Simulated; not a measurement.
Input of a run:

File input.yaml:

```yaml
crystal:
  lattice:
    - [2.6949279053, 0.0, 0.0]
    - [-1.3474639526, 2.3338760273, 0.0]
    - [0.0, 0.0, 4.183618]
  atoms:
    - { symbol: Mo, position: [0.3333333333, 0.6666666667, 0.0], spin: 1.0 }
    - { symbol: Co, position: [0.6666666667, 0.3333333333, 0.5], spin: 2.0 }
hamiltonian:
  xc: pbe
  pseudopotentials: { kind: paw }
magnetization:
  spin_polarized: true
kpoints:
  mp_grid: { grid: [11, 11, 7] }
scf:
  occupations: { method: gaussian, width: 0.018 }
output:
  forces: true
  stress: true
  eigenvalues: true
```

Potentials or basis: built-in PAW.

Run with:

```console
$ dft run input.yaml --threads 2 --pin off --max-ram 5632MiB --backend cpu --events-out ev --progress --plain --runs-dir out
```

Problem. Estimate the net moment.

Solution. 0.59 μB per cell.

Problem. Predict the site moments.

Solution. Mo -0.04; Co +0.68 μB.

Stress tensor (GPa, compression positive):
```
1.15 0.00 0.00
0.00 1.15 0.00
0.00 0.00 4.10
```

Cost: the PBE single point behind this (2 atoms in its input) took 11 s of wall time on 2 threads of Intel Xeon at 2.5 GHz (Skylake/Cascade Lake), with a peak memory of 0.4 GiB. The host was shared, and the program was a development build.
